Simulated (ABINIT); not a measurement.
# MoRu (P-6m2) in ABINIT: convergence with k mesh

Aim: find how far k mesh must go before the results for MoRu settle, at LDA. This setting moves, with any that are tied to it; all else stays.

Everything below comes from runs of ABINIT 10.8.3 (patched build). Logs are shortened: lines on timing, memory, paths and dates and some standing lists are left out, and cuts for length are marked. The log counts tension as positive stress, the text compression.

### 1 The crystal as given

It takes space group P-6m2 (No. 187, hexagonal). The conventional cell has a = 2.777 Å, b = 2.777 Å, c = 4.464 Å, α = 90.00°, β = 90.00°, γ = 120.00°. Ru (site symmetry -6m2) has 6 Mo at 2.75 Å and 6 Ru at 2.78 Å as nearest neighbours. Mo (site symmetry -6m2) has 6 Ru at 2.75 Å and 6 Mo at 2.78 Å as nearest neighbours.

The cell comes from a database or a generator and needn't be the stable form of this composition.

### 2 With k mesh 2 × 2 × 1

Contents of run.abi:

```
pp_dirpath "./"
pseudos "Ru.LDA_PW-JTH.xml, Mo.LDA_PW-JTH.xml"

acell 3*1.0
rprim
     5.2485532989     0.0000000000     0.0000000000
    -2.6242766495     4.5453804900     0.0000000000
     0.0000000000     0.0000000000     8.4351837306
ntypat 2
znucl 44 42
natom 2
typat 1 2
xred
     0.3333333333     0.6666666667     0.5000000000
     0.6666666667     0.3333333333     0.0000000000

ecut 15.0
pawecutdg 30.0

kptopt 1
ngkpt 2 2 1
nshiftk 1
shiftk 0.0 0.0 0.0

ixc 7

nband 19
occopt 4
tsmear 0.05 eV

nstep 100
tolvrs 1.0e-9

iomode 3
prtwf 0
prtden 0
prteig 0
prtebands 0
prtvol 2
```

Potentials or basis: JTH PAW LDA v2.0.

On the command line:

```bash
$ abinit run.abi > log 2>&1
```

run.abo:

```text
.Version 10.8.3 of ABINIT
 Symmetries : space group P-6 m 2 (#187); Bravais hP (primitive hexag.)
================================================================================
 Values of the parameters that define the memory need of the present run
     intxc =       0    ionmov =       0      iscf =      17    lmnmax =      18
     lnmax =       6     mgfft =      30  mpssoang =       3    mqgrid =    3001
     natom =       2  nloc_mem =       2    nspden =       1   nspinor =       1
    nsppol =       1      nsym =      12    n1xccc =       1    ntypat =       2
    occopt =       4   xclevel =       1
       mpw =         287          nfft =       12000          nkpt =           2
 PAW method is used; the additional fine FFT grid is defined by:
   mgfftf=        45    nfftf =     32805
================================================================================
================================================================================

--------------------------------------------------------------------------------
------------- Echo of variables that govern the present computation ------------
--------------------------------------------------------------------------------
 -outvars: echo values of preprocessed input variables --------
            acell      1.0000000000E+00  1.0000000000E+00  1.0000000000E+00 Bohr
              amu      1.01070000E+02  9.59400000E+01
             ecut      1.50000000E+01 Hartree
              ixc           7
         kptrlatt        2    0    0      0    2    0      0    0    1
          kptrlen      8.43518373E+00
            natom           2
            nband          19
            ngfft          20      20      30
          ngfftdg          27      27      45
             nkpt           2
            nstep         100
             nsym          12
           ntypat           2
           occopt           4
        pawecutdg      3.00000000E+01 Hartree
           prtden           0
        prtebands           0
           prteig           0
           prtvol           2
[... 223 lines left out ...]
xc                  : -7.72770792782186E+00
Ewald energy        : -1.39954346873306E+02
psp_core            :  8.73857483341461E+00
local_psp           : -8.70416484203761E+01
PAW spherical_terms :  1.45119290117865E+01
internal            : -1.64979583879123E+02
'-kT*entropy'       : -5.63945340981446E-04
total_energy        : -1.64980147824464E+02
total_energy_eV     : -4.48933852537054E+03
...

--- !EnergyTermsDC
iteration_state     : {dtset: 1, }
comment             : '"Double-counting" decomposition of free energy'
band_energy         : -1.34584998877407E+01
Ewald energy        : -1.39954346873306E+02
psp_core            :  8.73857483341461E+00
xc_dc               : -2.28336781761580E+01
PAW spherical_terms :  2.52836671335588E+00
internal            : -1.64979583390434E+02
'-kT*entropy'       : -5.63945340981446E-04
total_energy_dc     : -1.64980147335775E+02
total_energy_dc_eV  : -4.48933851207264E+03
...

--- !EnergyTermsWithPAWCore
iteration_state     : {dtset: 1, }
comment             : 'Components of total free energy, including PAW core contributions'
Total energy        : -8.57152488178692E+03
Total energy DC     : -8.57152488129823E+03
Total energy (eV)   : -2.33243074275340E+05
Total energy DC (eV): -2.33243074262042E+05
...

 Cartesian components of stress tensor (hartree/bohr^3)
  sigma(1 1)=  1.04143384E-03  sigma(3 2)=  0.00000000E+00
  sigma(2 2)=  1.04143384E-03  sigma(3 1)=  0.00000000E+00
  sigma(3 3)= -1.73593827E-04  sigma(2 1)=  4.89137332E-13

-Cartesian components of stress tensor (GPa)         [Pressure= -1.8724E+01 GPa]
- sigma(1 1)=  3.06400413E+01  sigma(3 2)=  0.00000000E+00
- sigma(2 2)=  3.06400413E+01  sigma(3 1)=  0.00000000E+00
- sigma(3 3)= -5.10730673E+00  sigma(2 1)=  1.43909171E-08

== END DATASET(S) ==============================================================
================================================================================

 -outvars: echo values of variables after computation  --------
            acell      1.0000000000E+00  1.0000000000E+00  1.0000000000E+00 Bohr
           etotal     -1.6498014734E+02
            fcart      1.2825654375E-29  2.2214685017E-29 -0.0000000000E+00
                      -1.2825654375E-29 -2.2214685017E-29 -0.0000000000E+00
            rprim      5.2485532989E+00  0.0000000000E+00  0.0000000000E+00
                      -2.6242766495E+00  4.5453804900E+00  0.0000000000E+00
                       0.0000000000E+00  0.0000000000E+00  8.4351837306E+00
           strten      1.0414338366E-03  1.0414338359E-03 -1.7359382734E-04
                       0.0000000000E+00  0.0000000000E+00  4.8913733155E-13
           xangst     -1.5650996197E-10  1.6035411791E+00  2.2318534985E+00
                       1.3887073969E+00  8.0177058960E-01  0.0000000000E+00
             xred      3.3333333330E-01  6.6666666670E-01  5.0000000000E-01
                       6.6666666663E-01  3.3333333337E-01  0.0000000000E+00
 Calculation completed.
```

It took 3.2 s on 1 thread of Arm Neoverse V1, shared host; peak memory 0.07 GiB.

Results:

| Quantity | Value |
| --- | --- |
| Free energy | -4489.3385 eV |
| Pressure | -18.7 GPa |
| Band gap on the k mesh | none (metal or under the smearing width) |
| Valence electrons inside the program's atomic spheres | Ru 13.67; Mo 11.35 |

### 3 With k mesh 3 × 3 × 2

run.abi, as its differences from that of step 2:

```diff
@@ -20,3 +20,3 @@
 kptopt 1
-ngkpt 2 2 1
+ngkpt 3 3 2
 nshiftk 1
```

Potentials or basis: JTH PAW LDA v2.0.

On the command line:

```bash
$ abinit run.abi > log 2>&1
```

Wall time 4.6 s (1 thread of Arm Neoverse V1, shared host); peak memory 0.07 GiB.

It converged, with:

* Free energy: -4488.6937 eV
* Pressure: -12.9 GPa
* Band gap on the k mesh: none (metal or under the smearing width)
* Valence electrons inside the program's atomic spheres: Ru 13.67; Mo 11.31

### 4 With k mesh 5 × 5 × 3

run.abi, as its differences from that of step 3:

```diff
@@ -20,3 +20,3 @@
 kptopt 1
-ngkpt 3 3 2
+ngkpt 5 5 3
 nshiftk 1
```

On the command line:

```bash
$ abinit run.abi > log 2>&1
```

Wall time 5.8 s (1 thread of Arm Neoverse V1, shared host); peak memory 0.07 GiB.

Results (log left out):

| Item | Value |
| --- | --- |
| Free energy | -4489.6327 eV |
| Pressure | -17.9 GPa |
| Band gap on the k mesh | none (metal or under the smearing width) |
| Valence electrons inside the program's atomic spheres | Ru 13.67; Mo 11.28 |

### 5 With k mesh 7 × 7 × 4

run.abi, as its differences from that of step 4:

```diff
@@ -20,3 +20,3 @@
 kptopt 1
-ngkpt 5 5 3
+ngkpt 7 7 4
 nshiftk 1
```

On the command line:

```bash
$ abinit run.abi > log 2>&1
```

Wall time 11 s (1 thread of Arm Neoverse V1, shared host); peak memory 0.08 GiB.

The run converged. Its results:

```yaml
Free_energy: -4489.4227 eV
Pressure: -15.8 GPa
Band_gap_on_the_k_mesh: none (metal or under the smearing width)
Valence_electrons_inside_the_program's_atomic_spheres: Ru 13.67; Mo 11.28
```

### 6 With k mesh 8 × 8 × 4

run.abi, as its differences from that of step 5:

```diff
@@ -20,3 +20,3 @@
 kptopt 1
-ngkpt 7 7 4
+ngkpt 8 8 4
 nshiftk 1
@@ -38,2 +38 @@
 prtebands 0
-prtvol 2
```

Potentials or basis: JTH PAW LDA v2.0.

On the command line:

```bash
$ abinit run.abi > log 2>&1
```

Run time: 13 s. Hardware: 1 thread of Arm Neoverse V1, shared host; peak memory 0.08 GiB.

Results (log left out):

```yaml
Free_energy: -4489.4961 eV
Pressure: -17.0 GPa
Band_gap_on_the_k_mesh: none (metal or under the smearing width)
Valence_electrons_inside_the_program's_atomic_spheres: Ru 13.68; Mo 11.28
```

### 7 With k mesh 10 × 10 × 5

run.abi, as its differences from that of step 6:

```diff
@@ -20,3 +20,3 @@
 kptopt 1
-ngkpt 8 8 4
+ngkpt 10 10 5
 nshiftk 1
```

On the command line:

```bash
$ abinit run.abi > log 2>&1
```

It took 19 s on 1 thread of Arm Neoverse V1, shared host; peak memory 0.08 GiB.

It converged, with:

* Free energy: -4489.4259 eV
* Pressure: -16.3 GPa
* Band gap on the k mesh: none (metal or under the smearing width)
* Valence electrons inside the program's atomic spheres: Ru 13.67; Mo 11.28

### 8 With k mesh 12 × 12 × 6

run.abi, as its differences from that of step 7:

```diff
@@ -20,3 +20,3 @@
 kptopt 1
-ngkpt 10 10 5
+ngkpt 12 12 6
 nshiftk 1
```

On the command line:

```bash
$ abinit run.abi > log 2>&1
```

It took 28 s on 1 thread of Arm Neoverse V1, shared host; peak memory 0.09 GiB.

The run converged. Its results:

```
Free energy                                           : -4489.4615 eV
Pressure                                              : -16.7 GPa
Band gap on the k mesh                                : none (metal or under the smearing width)
Valence electrons inside the program's atomic spheres : Ru 13.67; Mo 11.29
```

### 9 With k mesh 14 × 14 × 8

run.abi, as its differences from that of step 8:

```diff
@@ -20,3 +20,3 @@
 kptopt 1
-ngkpt 12 12 6
+ngkpt 14 14 8
 nshiftk 1
```

Potentials or basis: JTH PAW LDA v2.0.

On the command line:

```bash
$ abinit run.abi > log 2>&1
```

Wall time 43 s (1 thread of Arm Neoverse V1, shared host); peak memory 0.11 GiB.

Results (log left out):

| Property | Result |
| --- | --- |
| Free energy | -4489.4487 eV |
| Pressure | -16.3 GPa |
| Band gap on the k mesh | none (metal or under the smearing width) |
| Valence electrons inside the program's atomic spheres | Ru 13.67; Mo 11.28 |

### 10 With k mesh 16 × 16 × 9

run.abi, as its differences from that of step 9:

```diff
@@ -20,3 +20,3 @@
 kptopt 1
-ngkpt 14 14 8
+ngkpt 16 16 9
 nshiftk 1
```

On the command line:

```bash
$ abinit run.abi > log 2>&1
```

It took 54 s on 1 thread of Arm Neoverse V1, shared host; peak memory 0.12 GiB.

The run converged. Its results:

```yaml
Free_energy: -4489.4521 eV
Pressure: -16.5 GPa
Band_gap_on_the_k_mesh: none (metal or under the smearing width)
Valence_electrons_inside_the_program's_atomic_spheres: Ru 13.67; Mo 11.28
```

### 11 Summary

| k mesh | energy less the tightest run (meV/atom) | pressure (GPa) | SCF cycles | CPU time (s) | peak memory (GiB) |
| --- | --- | --- | --- | --- | --- |
| 2 × 2 × 1 | 56.81 | -18.72 | 34 | 3.2 | 0.07 |
| 3 × 3 × 2 | 379.22 | -12.90 | 16 | 4.5 | 0.07 |
| 5 × 5 × 3 | -90.31 | -17.95 | 13 | 5.7 | 0.07 |
| 7 × 7 × 4 | 14.71 | -15.79 | 14 | 11 | 0.08 |
| 8 × 8 × 4 | -22.00 | -16.97 | 14 | 13 | 0.08 |
| 10 × 10 × 5 | 13.10 | -16.26 | 16 | 19 | 0.08 |
| 12 × 12 × 6 | -4.70 | -16.68 | 13 | 28 | 0.09 |
| 14 × 14 × 8 | 1.70 | -16.29 | 13 | 43 | 0.11 |
| 16 × 16 × 9 | 0.00 | -16.46 | 13 | 54 | 0.12 |

Not settled before the last step: the energy (to 1 meV/atom), the pressure (to 0.1 GPa). Meshes of other sizes hit other points, so gaps and Fermi surfaces needn't settle smoothly. The tightest run that finished is the yardstick and may itself not be fully converged.

Caveats: so large a pressure means that the cell lies far from this level's equilibrium, or that cutoff or potentials fall short.
